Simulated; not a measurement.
**TaTi3 under changes of volume**

One of the cells (17.650 Å³/atom); the others are scaled copies at fixed shape and fractional positions:

```xyz
4
Lattice="4.1331 0.0000 0.0000 0.0000 4.1331 0.0000 0.0000 0.0000 4.1331" Properties=species:S:1:pos:R:3 pbc="T T T"
Ta    0.0000    0.0000    0.0000
Ti    2.0665    2.0665    0.0000
Ti    2.0665    0.0000    2.0665
Ti    0.0000    2.0665    2.0665
```

The cell comes from a database or a generator and needn't be the stable form of this composition.

* Program: an electronic-structure code
* Functional: LDA
* Potentials or basis: built-in PAW
* Cutoff: 420 eV (not typed: the program's choice for these potentials)
* k mesh: 7 × 7 × 7
* Occupations: fermi-dirac, width 0.05 eV
* Spin: no spin polarisation

```csv
volume (Å³/atom),energy over the lowest point (meV/atom),pressure (GPa)
16.591,0.00,-1.8
16.944,7.20,-4.5
17.297,20.15,-7.0
17.650,38.31,-9.3
18.003,61.26,-11.4
18.356,88.57,-13.3
18.709,?,?
```

Q: What does the run at 18.709 Å³/atom give?

A: Energy over the lowest point 119.87 meV/atom; pressure -15.0 GPa.

Worked out: A Birch-Murnaghan fit of order 3 (a polynomial in V^(-2/3)) to the other rows has its minimum at 16.36 Å³/atom, just outside them, with B0 = V·E''(V) = 140 GPa and B' = 3.2. It gives 119.86 meV/atom at 18.709 Å³/atom, against the run's 119.87, and -dE/dV = -15.1 GPa, against -15.0.

Energies are extrapolated to zero smearing.

Caveats: the PAW data sets come from PBE, with cores solved anew for the run's functional, which leaves a small shift of forces and pressure.

Timing: 7 timed runs behind this (LDA single point; inputs of 4 atoms) needed 1.1 to 1.8 s of wall time each (median 1.4 s), on 2 threads of AMD EPYC 7R13 (Zen 3). Launch command: `dft run input.yaml --threads 2 --pin off --max-ram 5632MiB --backend cpu --events-out ev --progress --plain --runs-dir out`. The hosts were shared, and the program was a development build.
